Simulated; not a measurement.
# PbCN2: field gradients as cell or settings change, part 2 of 4

Aim: follow the field gradients at the nuclei of PbCN2 through further changes. The cell is an entry of the Crystallography Open Database (COD). Its positions were relaxed in an earlier run. Planned: a check of xc_grid; a check of n_extra_bands with ecutwfc with width with method; a check of method with width with ecutwfc; z stretched by +1 %.

DFT, PBE, plane-wave PAW, default files, scalar-relativistic, as far as a step names no other. Earlier steps stand in the parts before.

## 3. Settings changed: scf.n_extra_bands = 4, basis.ecutwfc = 22.0 Ry, scf.occupations.width removed, scf.occupations.method = tetrahedron_uncorrected

Input file input.yaml:

```yaml
crystal:
  lattice:
    - [5.553, 0.0, 0.0]
    - [0.0, 11.732, 0.0]
    - [0.0, 0.0, 3.867]
  atoms:
    - { symbol: Pb, position: [0.1103175524, 0.1375610959, -0.0286479596] }
    - { symbol: Pb, position: [0.8896824476, 0.8624389041, 0.4713520404] }
    - { symbol: Pb, position: [0.3896824476, 0.6375610959, 0.4713520404] }
    - { symbol: Pb, position: [0.6103175524, 0.3624389041, -0.0286479596] }
    - { symbol: C, position: [0.618016226, 0.1031098665, 0.4712140543] }
    - { symbol: C, position: [0.381983774, 0.8968901335, 0.9712140543] }
    - { symbol: C, position: [0.881983774, 0.6031098665, 0.9712140543] }
    - { symbol: C, position: [0.118016226, 0.3968901335, 0.4712140543] }
    - { symbol: "N", position: [0.4198344994, 0.1485658015, 0.4711819322] }
    - { symbol: "N", position: [0.5801655006, 0.8514341985, 0.9711819322] }
    - { symbol: "N", position: [0.0801655006, 0.6485658015, 0.9711819322] }
    - { symbol: "N", position: [0.9198344994, 0.3514341985, 0.4711819322] }
    - { symbol: "N", position: [0.825643391, 0.0624679391, 0.4712519731] }
    - { symbol: "N", position: [0.174356609, 0.9375320609, 0.9712519731] }
    - { symbol: "N", position: [0.674356609, 0.5624679391, 0.9712519731] }
    - { symbol: "N", position: [0.325643391, 0.4375320609, 0.4712519731] }
kpoints:
  mp_grid: { grid: [4, 2, 6] }
scf:
  occupations: { method: tetrahedron_uncorrected }
  n_extra_bands: 4
hamiltonian:
  xc: pbe
  pseudopotentials: { kind: paw }
output:
  forces: true
  stress: true
  populations: true
  efg:
    quadrupole_moments_barn: { "N": 0.02044 }
    contact_densities: true
basis:
  ecutwfc: "22.0 Ry"
```

The run is started by

```sh
$ dft run input.yaml --threads 1 --pin off --max-ram 3072MiB --backend cpu --events-out ev --progress --plain --runs-dir out
```

Log:

```text
Warning: basis.ecutwfc = 299.325248705868 eV is below the records' recommended 420 eV, and the density's cutoff is lower with it unless basis.ecutrho_ratio is high enough to keep the records' density cutoff: compare with a run at a higher cutoff
Warning: RAYON_NUM_THREADS=1 ignored (pool sized by the plan → 1); use --threads N
scf.n_extra_bands = 4 over 56 filled bands (N_el = 112.0): the run solves 60 bands
Pb: output.efg is read without spin–orbit coupling, which moves field gradients at and beside such atoms by some per cent and up to a factor of two; PAW files take it under magnetization.noncollinear and magnetization.spin_orbit
Engine: dft, x86_64-unknown-linux-gnu
Pseudopotentials: kind: paw
Pseudopotential: Pb, paw, valence charge 14, recommended cutoff 420 eV (normal), Pb.paw
Pseudopotential: C, paw, valence charge 4, recommended cutoff 420 eV (normal), C.paw
Pseudopotential: N, paw, valence charge 5, recommended cutoff 420 eV (normal), N.paw
Functional definition: PBE
  parameter kappa = 0.804
  parameter beta = 0.06672455060314922
  exchange = pbe_x(kappa = kappa, mu = beta*pi^2/3)
  correlation = pbe_c(beta = beta)
Crystal: 16 atoms, lattice volume = 251.927 Å³
Basis set: ecut = 299.325248705868 eV, 2989 PW (Γ), exchange–correlation on 64×144×48 points (8 copies of the dense FFT grid, shifted against one another)
Bands: 60, of which v1, the nominal top of the filled ones, is band 56 counted from 1 (55 counted from 0)
Symmetry: 4 space group operations
Space group: Pna21 (ITA 33), of the structure as read, at distance tolerance 6.3e-5 Å
k-points: 24 of 48 (time reversal used)
Non-local potential: Pb, projectors of the file, l = 0: 2, l = 1: 2, l = 2: 2, l = 3: 2
Non-local potential: C, projectors of the file, l = 0: 2, l = 1: 2, l = 2: 1
Non-local potential: N, projectors of the file, l = 0: 2, l = 1: 2, l = 2: 1
PAW form: soft (Blöchl's): semilocal exchange-correlation on the pseudo side does not see the compensation charge
PAW one-centre angular grid: Pb, 590 points (default); XC on 64 Gauss nodes
PAW one-centre angular grid: C, 110 points (default); XC on 64 Gauss nodes
PAW one-centre angular grid: N, 110 points (default); XC on 64 Gauss nodes
Initial density: superposition of atomic densities (neutral atoms: chi_scale 0, normalization atom), corrected by the library's trained network
Initial wavefunctions: pseudopotential atomic-orbital guess
Functional: x = pbe(κ = 0.804, μ = 0.2195149727645171), c = pbe(β = 0.06672455060314922)
SCF iter   1: F=—  HF=-51696.157193 eV  |F-HF|=—  |Δ(HF+E_count)|=         —  Δρ=9.95e-3  dr2=8.05e-2  ethr=1.77e-3  ⟨swp⟩=7.0  Hψ=6742  notcnv=0
preconditioner: auto → Resta (q_TF=auto, 2.384 Å⁻¹)  ε∞=4.4  [insulator: Δε(μ)=1.632 eV  Ē_g=13.361 eV  n_scr=62 (ndim 8)  ℏωp=24.8 eV  f_vac=0.033  ε∞_Penn≈4.4]
SCF iter   2: F=—  HF=-51696.175973 eV  |F-HF|=—  |Δ(HF+E_count)|=   1.88e-2  Δρ=4.52e-3  dr2=1.27e-2  ethr=7.19e-5  ⟨swp⟩=2.3  Hψ=3247  notcnv=0
SCF iter   3: F=—  HF=-51696.186447 eV  |F-HF|=—  |Δ(HF+E_count)|=   1.05e-2  Δρ=1.94e-3  dr2=1.82e-3  ethr=1.13e-5  ⟨swp⟩=2.1  Hψ=2300  notcnv=0
SCF iter   4: F=—  HF=-51696.189132 eV  |F-HF|=—  |Δ(HF+E_count)|=   2.69e-3  Δρ=3.47e-4  dr2=1.33e-4  ethr=1.62e-6  ⟨swp⟩=2.0  Hψ=2880  notcnv=0
SCF iter   5: F=—  HF=-51696.189207 eV  |F-HF|=—  |Δ(HF+E_count)|=   7.45e-5  Δρ=9.96e-5  dr2=2.96e-5  ethr=1.19e-7  ⟨swp⟩=2.0  Hψ=2722  notcnv=0
SCF iter   6: F=—  HF=-51696.189290 eV  |F-HF|=—  |Δ(HF+E_count)|=   8.33e-5  Δρ=3.60e-5  dr2=3.69e-6  ethr=2.64e-8  ⟨swp⟩=2.1  Hψ=2506  notcnv=0
SCF iter   7: F=—  HF=-51696.189292 eV  |F-HF|=—  |Δ(HF+E_count)|=   1.32e-6  Δρ=1.03e-5  dr2=4.18e-7  ethr=3.29e-9  ⟨swp⟩=2.1  Hψ=2201  notcnv=0
SCF iter   8: F=-51696.189292 eV  HF=-51696.189292 eV  |F-HF|=1.40e-8  |Δ(HF+E_count)|=   3.31e-7  Δρ=2.12e-6  dr2=1.61e-8  ethr=8.93e-11  ⟨swp⟩=5.0  Hψ=5947  notcnv=0
SCF 1 converged in 8 iterations: F = -51696.189292 eV  dr2 = 1.61e-8
SCF converged after 8 iterations
Free energy (F): -51696.189292 eV
Harris-Foulkes:  -51696.189292 eV  (|F-HF|=1.40e-8)
Internal energy: -51696.189292 eV  (E = F + TS)
E sigma→0 (E₀):  -51696.189292 eV
Fermi energy:    6.606983 eV
--- Per-component energies (eV) ---
  E_band       = -410.113577
  E_kinetic    = 2558.946776
  E_local      = -7103.267906  (includes V_loc(G=0)·N_el)
  E_nonlocal   = 1864.362427
  E_hartree    = 2569.466024
  E_xc         = -1553.933371
  E_vxc        = -1373.640528  (∫ρ·V_xc dr)
  E_paw        = -43022.109798  (= ΣΔE_a)
  E_vpaw       = -1495.458188  (= ΣTr[D̂ρ^β])
  E_aug_tail   = 0.008517  (compensation charges beyond the density's cutoff)
  E_ewald      = -7009.661960
  E_smearing   = -0.000000  (= −TS)
  E_closure    = 0.000000  (closes the sum)
  Σ components = -51696.189292   (vs F -51696.189292, Δ=0.00e0)
--- Forces (eV/Å), atoms counted from 1 ---
  atom   1  Pb    -0.01680558     0.03605738    -0.00069125
  atom   2  Pb     0.01680558    -0.03605738    -0.00069125
  atom   3  Pb     0.01680558     0.03605738    -0.00069125
  atom   4  Pb    -0.01680558    -0.03605738    -0.00069125
  atom   5  C     -0.03428145    -0.00197473    -0.00016577
  atom   6  C      0.03428145     0.00197473    -0.00016577
  atom   7  C      0.03428145    -0.00197473    -0.00016577
  atom   8  C     -0.03428145     0.00197473    -0.00016577
  atom   9  N     -0.19170135     0.08293346     0.00089237
  atom  10  N      0.19170135    -0.08293346     0.00089237
  atom  11  N      0.19170135     0.08293346     0.00089237
  atom  12  N     -0.19170135    -0.08293346     0.00089237
  atom  13  N      0.21560472    -0.03714045    -0.00003641
  atom  14  N     -0.21560472     0.03714045    -0.00003641
  atom  15  N     -0.21560472    -0.03714045    -0.00003641
  atom  16  N      0.21560472     0.03714045    -0.00003641
  max |Σ_I F_I| component: 4.24e-6 eV/Å
--- Stress (GPa, compression-positive) ---
        3.286779      -0.000000       0.000000
       -0.000000       3.043885       0.000000
        0.000000       0.000000       1.580093
  P = ⅓ Tr σ = 2.6369 GPa (26.369 kbar)
--- PAW observables at the nuclei: V_zz in 10²¹ V/m², potentials from the cell's mean, atoms counted from 1 ---
  atom   1  Pb V_zz =   -19.460486   η = 0.1366   by run symmetry: allowed
            electrostatic potential = -17476.266159 V   contact ρ = 16532728.943971 e/Å³
  atom   2  Pb V_zz =   -19.460486   η = 0.1366   by run symmetry: allowed
            electrostatic potential = -17476.266159 V   contact ρ = 16532728.943971 e/Å³
  atom   3  Pb V_zz =   -19.460486   η = 0.1366   by run symmetry: allowed
            electrostatic potential = -17476.266159 V   contact ρ = 16532728.943971 e/Å³
  atom   4  Pb V_zz =   -19.460486   η = 0.1366   by run symmetry: allowed
            electrostatic potential = -17476.266159 V   contact ρ = 16532728.943971 e/Å³
  atom   5  C  V_zz =    -2.786383   η = 0.0207   by run symmetry: allowed
            electrostatic potential = -414.464363 V   contact ρ = 869.486672 e/Å³
  atom   6  C  V_zz =    -2.786383   η = 0.0207   by run symmetry: allowed
            electrostatic potential = -414.464363 V   contact ρ = 869.486672 e/Å³
  atom   7  C  V_zz =    -2.786383   η = 0.0207   by run symmetry: allowed
            electrostatic potential = -414.464363 V   contact ρ = 869.486672 e/Å³
  atom   8  C  V_zz =    -2.786383   η = 0.0207   by run symmetry: allowed
            electrostatic potential = -414.464363 V   contact ρ = 869.486672 e/Å³
  atom   9  N  V_zz =    -0.438304   η = 0.1569   by run symmetry: allowed   C_q = -0.2166 MHz
            electrostatic potential = -514.891688 V   contact ρ = 1415.897977 e/Å³
  atom  10  N  V_zz =    -0.438304   η = 0.1569   by run symmetry: allowed   C_q = -0.2166 MHz
            electrostatic potential = -514.891688 V   contact ρ = 1415.897977 e/Å³
  atom  11  N  V_zz =    -0.438304   η = 0.1569   by run symmetry: allowed   C_q = -0.2166 MHz
            electrostatic potential = -514.891688 V   contact ρ = 1415.897977 e/Å³
  atom  12  N  V_zz =    -0.438304   η = 0.1569   by run symmetry: allowed   C_q = -0.2166 MHz
            electrostatic potential = -514.891688 V   contact ρ = 1415.897977 e/Å³
  atom  13  N  V_zz =    +1.670292   η = 0.2974   by run symmetry: allowed   C_q = +0.8255 MHz
            electrostatic potential = -514.694838 V   contact ρ = 1415.217378 e/Å³
  atom  14  N  V_zz =    +1.670292   η = 0.2974   by run symmetry: allowed   C_q = +0.8255 MHz
            electrostatic potential = -514.694838 V   contact ρ = 1415.217378 e/Å³
  atom  15  N  V_zz =    +1.670292   η = 0.2974   by run symmetry: allowed   C_q = +0.8255 MHz
            electrostatic potential = -514.694838 V   contact ρ = 1415.217378 e/Å³
  atom  16  N  V_zz =    +1.670292   η = 0.2974   by run symmetry: allowed   C_q = +0.8255 MHz
            electrostatic potential = -514.694838 V   contact ρ = 1415.217378 e/Å³
--- Band table (eV; the first three rows and the last of 24) ---
  k-point 0: bands = ["-11.6886", "-11.6025", "-11.4951", "-11.4546", "-9.8625", "-9.8099", "-9.7912", "-9.7437", "-9.5035", "-9.5033", "-9.4976", "-9.4878", "-9.4712", "-9.4417", "-9.4378", "-9.4376", "-9.4361", "-9.4212", "-9.4056", "-9.4030", "-9.4010", "-9.3914", "-9.3734", "-9.3613", "-9.1679", "-9.1520", "-9.1283", "-9.0723", "-2.7522", "-2.5701", "-2.0083", "-1.3176", "0.6218", "1.1971", "1.3784", "1.5637", "1.6025", "1.6101", "1.7443", "1.9513", "2.0533", "2.0573", "2.2090", "2.2372", "2.8933", "3.2492", "3.3556", "3.5612", "5.1078", "5.7642", "5.8161", "5.8336", "5.8465", "5.8774", "6.0377", "6.5699", "9.6254", "10.0543", "10.2523", "10.3781"]
  k-point 1: bands = ["-11.6474", "-11.5675", "-11.4786", "-11.4389", "-9.9326", "-9.8915", "-9.8718", "-9.8594", "-9.4996", "-9.4819", "-9.4796", "-9.4768", "-9.4661", "-9.4638", "-9.4457", "-9.4395", "-9.4306", "-9.4088", "-9.4077", "-9.4044", "-9.3878", "-9.3841", "-9.3804", "-9.3670", "-9.0673", "-9.0361", "-9.0216", "-8.9954", "-2.6208", "-2.4100", "-1.9130", "-1.1555", "0.7566", "0.8779", "0.9351", "1.3185", "1.4202", "1.7682", "1.8959", "1.9104", "1.9937", "2.0998", "2.2111", "2.2840", "2.8716", "3.2743", "3.4289", "3.6418", "5.0760", "5.0802", "5.2234", "5.4089", "5.4388", "5.7427", "6.0300", "6.2748", "9.6728", "9.9429", "10.1225", "10.3517"]
  k-point 2: bands = ["-11.5531", "-11.4879", "-11.4544", "-11.4135", "-10.0468", "-10.0185", "-10.0111", "-10.0010", "-9.4954", "-9.4877", "-9.4792", "-9.4535", "-9.4452", "-9.4423", "-9.4376", "-9.4299", "-9.4146", "-9.4021", "-9.3980", "-9.3965", "-9.3901", "-9.3866", "-9.3824", "-9.3799", "-8.8906", "-8.8709", "-8.8652", "-8.8613", "-2.2543", "-1.9446", "-1.7200", "-0.8668", "0.2621", "0.2859", "0.6556", "1.1860", "1.1896", "1.7281", "1.9262", "2.0411", "2.1214", "2.2711", "2.3167", "2.3215", "2.8892", "3.2410", "3.2827", "3.3346", "4.2165", "4.3933", "4.7247", "4.9737", "5.1269", "5.1952", "5.5197", "5.7194", "9.6700", "10.1069", "10.1092", "10.3424"]
  k-point 23: bands = ["-11.5081", "-11.5081", "-11.5081", "-11.5081", "-9.8073", "-9.8073", "-9.8072", "-9.8072", "-9.4694", "-9.4694", "-9.4694", "-9.4694", "-9.4207", "-9.4207", "-9.4207", "-9.4207", "-9.3838", "-9.3838", "-9.3838", "-9.3838", "-9.3475", "-9.3475", "-9.3475", "-9.3475", "-9.1248", "-9.1248", "-9.1247", "-9.1247", "-1.1827", "-1.1827", "-1.1826", "-1.1826", "0.5947", "0.5947", "0.5951", "0.5951", "1.1758", "1.1758", "1.1769", "1.1769", "1.6501", "1.6501", "1.6502", "1.6502", "2.4019", "2.4019", "2.4022", "2.4022", "5.5525", "5.5525", "5.5531", "5.5531", "6.5138", "6.5138", "6.5138", "6.5138", "9.6050", "9.6050", "9.6052", "9.6052"]
--- Löwdin populations: 16 sites ---
  site symbol       q [e]
     0     Pb     13.0970
     1     Pb     13.0970
     2     Pb     13.0970
     3     Pb     13.0970
     4      C      3.7153
     5      C      3.7153
     6      C      3.7153
     7      C      3.7153
     8      N      5.4938
     9      N      5.4938
    10      N      5.4938
    11      N      5.4938
    12      N      5.5320
    13      N      5.5320
    14      N      5.5320
    15      N      5.5320
  spilling = 0.005782 (of n_electrons = 112.000000)
```

Run time: 21 s. Hardware: 1 thread of an x86-64 CPU, shared host; peak memory 0.59 GiB.

The run ends with gap on the mesh 1.68 eV, largest force 0.219 eV/Å, pressure 2.6 GPa.

What changed since step 1 (V_zz in 10²¹ V/m²):

```csv
site,atoms,"V_zz, PBE relaxed","V_zz, new settings","η, PBE relaxed","η, new settings"
Pb,"1, 2, 3, …",-19.80,-19.46,0.14,0.14
C,"5, 6, 7, …",-3.31,-2.79,0.02,0.02
N9,"9, 10, 11, …",-0.43,-0.44,0.74,0.16
N13,"13, 14, 15, …",1.61,1.67,0.31,0.30
```

The sizes of the gradients above 0.15 moved by 3 % in the median, 16 % at the site that moves most (small gradients counted from 0.15; C, -3.31 to -2.79). The free energy moved by +188.1 meV/atom. These settings are under the usual standard, and the error shows.

(Continued in part 3 of 4.)
